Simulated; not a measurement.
# GaGe3: energies, forces and stress near the listed structure

Aim: see how energy, forces, stress and gap of GaGe3 answer to further strains and shifts, swapped elements. Nothing is relaxed unless a step says so.

Computed with an electronic-structure code (DFT PBE, scalar-relativistic, plane waves, PAW, unless a step's input says otherwise).

**1. The starting structure**

The structure is cubic, space group Pm-3m (No. 221). The conventional cell has a = 4.278 Å, b = 4.278 Å, c = 4.278 Å, α = 90.00°, β = 90.00°, γ = 90.00°. Ga (site symmetry m-3m) is surrounded by 12 Ge at 3.03 Å. Around Ge (site symmetry 4/mmm) lie 4 Ga at 3.03 Å and 8 Ge at 3.03 Å.

Structure file:

```
CELL_PARAMETERS angstrom
4.27847 0.00000 0.00000
0.00000 4.27847 0.00000
0.00000 0.00000 4.27847
ATOMIC_POSITIONS crystal
Ga 0.00000 0.00000 0.00000
Ge 0.00000 0.50000 0.50000
Ge 0.50000 0.00000 0.50000
Ge 0.50000 0.50000 0.00000
```

The structure comes from the Materials Project (structure only).

**2. A change within the space group**

Against the listed cell: strain xx, yy, zz, yz, xz, xy = -1.0, -1.0, -1.0, +0.0, +0.0, +0.0 %.

Contents of input.yaml:

```yaml
crystal:
  lattice:
    - [4.2373499417, 0.0, 0.0]
    - [0.0, 4.2373499417, 0.0]
    - [0.0, 0.0, 4.2373499417]
  atoms:
    - { symbol: Ga, position: [0.0, 0.0, 0.0] }
    - { symbol: Ge, position: [0.0, 0.5, 0.5] }
    - { symbol: Ge, position: [0.5, 0.0, 0.5] }
    - { symbol: Ge, position: [0.5, 0.5, 0.0] }
basis:
  ecutwfc: 420
kpoints:
  mp_grid: { grid: [10, 10, 10] }
hamiltonian:
  xc: pbe
scf:
  occupations: { method: gaussian, width: 0.1 }
output:
  forces: true
  stress: true
  eigenvalues: true
  populations: true
```

On the command line:

```
$ dft run input.yaml --threads 1 --pin off --max-ram 1331MiB --backend cpu --events-out ev --progress --plain --runs-dir out
```

The program printed (excerpt; [...] marks lines left out):

```text
Warning: RAYON_NUM_THREADS=1 ignored (pool sized by the plan → 1); use --threads N
[...]
Pseudopotentials: kind: paw
Pseudopotential: Ga, paw, valence charge 13, recommended cutoff 420 eV (normal), Ga.paw
Pseudopotential: Ge, paw, valence charge 14, recommended cutoff 420 eV (normal), Ge.paw
Functional definition: PBE
[...]
Crystal: 4 atoms, lattice volume = 76.082 Å³
Basis set: ecut = 420 eV, 1503 PW (Γ), exchange–correlation on 60×60×60 points (8 copies of the dense FFT grid, shifted against one another)
Bands: 33, of which v1, the nominal top of the filled ones, is band 28 counted from 1 (27 counted from 0)
Symmetry: 48 space group operations
Space group: Pm-3m (ITA 221), of the structure as read, at distance tolerance 4.2e-5 Å
k-points: 56 of 1000
[...]
SCF iter   1: F=—  HF=-16666.984671 eV  |F-HF|=—  |Δ(HF+E_count)|=         —  Δρ=9.13e-4  dr2=7.46e-4  ethr=1.77e-3  ⟨swp⟩=6.0  Hψ=6765  notcnv=0
[...]
SCF iter   7: F=-16666.983510 eV  HF=-16666.983510 eV  |F-HF|=4.15e-10  |Δ(HF+E_count)|=   4.73e-8  Δρ=3.71e-6  dr2=1.20e-8  ethr=1.82e-10  ⟨swp⟩=6.3  Hψ=6737  notcnv=0
[...]
SCF converged after 7 iterations
Free energy (F): -16666.983510 eV
[...]
E sigma→0 (E₀):  -16666.979164 eV
Entropy (-TS):   -0.008690 eV (-2.173 meV/atom)
Fermi energy:    10.734179 eV
[...]
--- Forces (eV/Å), atoms counted from 1 ---
  atom   1  Ga     0.00000000    -0.00000000     0.00000000
  atom   2  Ge     0.00000000    -0.00000000     0.00000000
  atom   3  Ge     0.00000000    -0.00000000     0.00000000
  atom   4  Ge     0.00000000    -0.00000000     0.00000000
[...]
--- Stress (GPa, compression-positive) ---
        1.261212       0.000000       0.000000
        0.000000       1.261212       0.000000
        0.000000       0.000000       1.261212
  P = ⅓ Tr σ = 1.2612 GPa (12.612 kbar)
--- Band table (eV; the first three rows and the last of 56) ---
[...]
--- Löwdin populations: 4 sites ---
  site symbol       q [e]
     0     Ga     13.1360
     1     Ge     13.9128
     2     Ge     13.9128
     3     Ge     13.9128
  spilling = 0.002283 (of n_electrons = 55.000000)
```

Wall time 18 s (1 thread of an x86-64 CPU, shared host); peak memory 0.41 GiB.

Site by site:

| atom | Löwdin electrons |
| --- | --- |
| Ga1 | 13.14 |
| Ge2 | 13.91 |
| Ge3 | 13.91 |
| Ge4 | 13.91 |

**3. One element swapped, cell strained: Ga → Tl, first probe**

What differs from the listed cell: Tl takes all sites of Ga, and lengths are scaled by 1.029 as a first guess of the size; strain xx, yy, zz, yz, xz, xy = +3.1, +3.1, +3.1, +0.0, +0.0, +0.0 %.

Contents of input.yaml:

```yaml
crystal:
  lattice:
    - [4.5367311618, 0.0, 0.0]
    - [0.0, 4.5367311618, 0.0]
    - [0.0, 0.0, 4.5367311618]
  atoms:
    - { symbol: Tl, position: [0.0, 0.0, 0.0] }
    - { symbol: Ge, position: [0.0, 0.5, 0.5] }
    - { symbol: Ge, position: [0.5, 0.0, 0.5] }
    - { symbol: Ge, position: [0.5, 0.5, 0.0] }
basis:
  ecutwfc: 420
kpoints:
  mp_grid: { grid: [4, 4, 4] }
hamiltonian:
  xc: pbe
scf:
  occupations: { method: gaussian, width: 0.1 }
output:
  forces: true
  stress: true
  eigenvalues: true
```

On the command line:

```
$ dft run input.yaml --threads 1 --pin off --max-ram 1331MiB --backend cpu --events-out ev --progress --plain --runs-dir out
```

The program printed (excerpt; [...] marks lines left out):

```text
[...]
SCF converged after 7 iterations
Free energy (F): -24327.659787 eV
[...]
E sigma→0 (E₀):  -24327.646493 eV
Entropy (-TS):   -0.026588 eV (-6.647 meV/atom)
Fermi energy:    9.249723 eV
[...]
--- Forces (eV/Å), atoms counted from 1 ---
  atom   1  Tl    -0.00000000     0.00000000    -0.00000000
  atom   2  Ge     0.00000000    -0.00000000    -0.00000000
  atom   3  Ge    -0.00000000    -0.00000000     0.00000000
  atom   4  Ge    -0.00000000     0.00000000     0.00000000
[...]
--- Stress (GPa, compression-positive) ---
       -2.201257       0.000000       0.000000
        0.000000      -2.201257       0.000000
        0.000000       0.000000      -2.201257
  P = ⅓ Tr σ = -2.2013 GPa (-22.013 kbar)
--- Band table (eV; the first three rows and the last of 10) ---
[...]
```

Wall time 4.3 s (1 thread of an x86-64 CPU, shared host); peak memory 0.36 GiB.

**4. Substitution of an element, cell strained: Ga → Tl**

Changes to input.yaml since step 3:

```diff
@@ -13,3 +13,3 @@
 kpoints:
-  mp_grid: { grid: [4, 4, 4] }
+  mp_grid: { grid: [10, 10, 10] }
 hamiltonian:
@@ -22 +22,2 @@
   eigenvalues: true
+  populations: true
```

On the command line:

```
$ dft run input.yaml --threads 1 --pin off --max-ram 1331MiB --backend cpu --events-out ev --progress --plain --runs-dir out
```

The program printed (excerpt; [...] marks lines left out):

```text
Warning: RAYON_NUM_THREADS=1 ignored (pool sized by the plan → 1); use --threads N
[...]
Pseudopotentials: kind: paw
Pseudopotential: Tl, paw, valence charge 13, recommended cutoff 420 eV (normal), Tl.paw
Pseudopotential: Ge, paw, valence charge 14, recommended cutoff 420 eV (normal), Ge.paw
Functional definition: PBE
[...]
Crystal: 4 atoms, lattice volume = 93.375 Å³
Basis set: ecut = 420 eV, 1839 PW (Γ), exchange–correlation on 64×64×64 points (8 copies of the dense FFT grid, shifted against one another)
Bands: 33, of which v1, the nominal top of the filled ones, is band 28 counted from 1 (27 counted from 0)
Symmetry: 48 space group operations
Space group: Pm-3m (ITA 221), of the structure as read, at distance tolerance 4.5e-5 Å
k-points: 56 of 1000
[...]
SCF iter   1: F=—  HF=-24327.618779 eV  |F-HF|=—  |Δ(HF+E_count)|=         —  Δρ=1.10e-3  dr2=2.35e-3  ethr=1.77e-3  ⟨swp⟩=6.3  Hψ=7134  notcnv=0
[...]
SCF converged after 6 iterations
Free energy (F): -24327.616486 eV
[...]
E sigma→0 (E₀):  -24327.612782 eV
Entropy (-TS):   -0.007407 eV (-1.852 meV/atom)
Fermi energy:    9.533269 eV
[...]
--- Forces (eV/Å), atoms counted from 1 ---
  atom   1  Tl    -0.00000000     0.00000000     0.00000000
  atom   2  Ge     0.00000000    -0.00000000     0.00000000
  atom   3  Ge     0.00000000    -0.00000000     0.00000000
  atom   4  Ge     0.00000000    -0.00000000     0.00000000
[...]
--- Stress (GPa, compression-positive) ---
       -2.203808      -0.000000       0.000000
       -0.000000      -2.203808       0.000000
        0.000000       0.000000      -2.203808
  P = ⅓ Tr σ = -2.2038 GPa (-22.038 kbar)
--- Band table (eV; the first three rows and the last of 56) ---
[...]
--- Löwdin populations: 4 sites ---
  site symbol       q [e]
     0     Tl     13.0962
     1     Ge     13.9351
     2     Ge     13.9351
     3     Ge     13.9351
  spilling = 0.001792 (of n_electrons = 55.000000)
```

Wall time 22 s (1 thread of an x86-64 CPU, shared host); peak memory 0.43 GiB.

Per atom:

| atom | Löwdin electrons |
| --- | --- |
| Tl1 | 13.10 |
| Ge2 | 13.94 |
| Ge3 | 13.94 |
| Ge4 | 13.94 |

**5. One element swapped, cell strained: Ge → Si, first probe**

What differs from the listed cell: Si takes all sites of Ge, and lengths are scaled by 0.966 as a first guess of the size; strain xx, yy, zz, yz, xz, xy = +1.0, +1.0, +1.0, +0.0, +0.0, +0.0 %.

Contents of input.yaml:

```yaml
crystal:
  lattice:
    - [4.1750212846, 0.0, 0.0]
    - [0.0, 4.1750212846, 0.0]
    - [0.0, 0.0, 4.1750212846]
  atoms:
    - { symbol: Ga, position: [0.0, 0.0, 0.0] }
    - { symbol: Si, position: [0.0, 0.5, 0.5] }
    - { symbol: Si, position: [0.5, 0.0, 0.5] }
    - { symbol: Si, position: [0.5, 0.5, 0.0] }
basis:
  ecutwfc: 420
kpoints:
  mp_grid: { grid: [4, 4, 4] }
hamiltonian:
  xc: pbe
scf:
  occupations: { method: gaussian, width: 0.1 }
output:
  forces: true
  stress: true
  eigenvalues: true
```

On the command line:

```
$ dft run input.yaml --threads 1 --pin off --max-ram 1331MiB --backend cpu --events-out ev --progress --plain --runs-dir out
```

The program printed (excerpt; [...] marks lines left out):

```text
Warning: RAYON_NUM_THREADS=1 ignored (pool sized by the plan → 1); use --threads N
[...]
Pseudopotentials: kind: paw
Pseudopotential: Ga, paw, valence charge 13, recommended cutoff 420 eV (normal), Ga.paw
Pseudopotential: Si, paw, valence charge 4, recommended cutoff 420 eV (normal), Si.paw
Functional definition: PBE
[...]
Crystal: 4 atoms, lattice volume = 72.774 Å³
Basis set: ecut = 420 eV, 1365 PW (Γ), exchange–correlation on 60×60×60 points (8 copies of the dense FFT grid, shifted against one another)
Bands: 17, of which v1, the nominal top of the filled ones, is band 13 counted from 1 (12 counted from 0)
Symmetry: 48 space group operations
Space group: Pm-3m (ITA 221), of the structure as read, at distance tolerance 4.2e-5 Å
k-points: 10 of 64
[...]
SCF iter   1: F=—  HF=-5688.369869 eV  |F-HF|=—  |Δ(HF+E_count)|=         —  Δρ=2.68e-3  dr2=2.43e-3  ethr=1.77e-3  ⟨swp⟩=5.7  Hψ=881  notcnv=0
[...]
SCF iter   7: F=-5688.369439 eV  HF=-5688.369440 eV  |F-HF|=3.36e-8  |Δ(HF+E_count)|=   1.71e-7  Δρ=5.95e-6  dr2=1.44e-8  ethr=4.00e-10  ⟨swp⟩=4.8  Hψ=650  notcnv=0
[...]
SCF converged after 7 iterations
Free energy (F): -5688.369439 eV
[...]
E sigma→0 (E₀):  -5688.361722 eV
Entropy (-TS):   -0.015435 eV (-3.859 meV/atom)
Fermi energy:    8.575691 eV
[...]
--- Forces (eV/Å), atoms counted from 1 ---
  atom   1  Ga    -0.00000000     0.00000000     0.00000000
  atom   2  Si     0.00000000     0.00000000    -0.00000000
  atom   3  Si    -0.00000000    -0.00000000     0.00000000
  atom   4  Si    -0.00000000     0.00000000    -0.00000000
[...]
--- Stress (GPa, compression-positive) ---
       -9.289828      -0.000000       0.000000
       -0.000000      -9.289828       0.000000
        0.000000       0.000000      -9.289828
  P = ⅓ Tr σ = -9.2898 GPa (-92.898 kbar)
--- Band table (eV; the first three rows and the last of 10) ---
  k-point 0: bands = ["-6.4123", "-6.4123", "-6.3943", "-6.3943", "-6.3943", "-3.8164", "4.0113", "4.0113", "4.4541", "4.4541", "4.4541", "5.1837", "10.9949", "10.9949", "10.9949", "12.1199", "12.1199"]
[...]
```

It took 3.6 s on 1 thread of an x86-64 CPU, shared host; peak memory 0.32 GiB.

(Continued in part 2 of 2.)
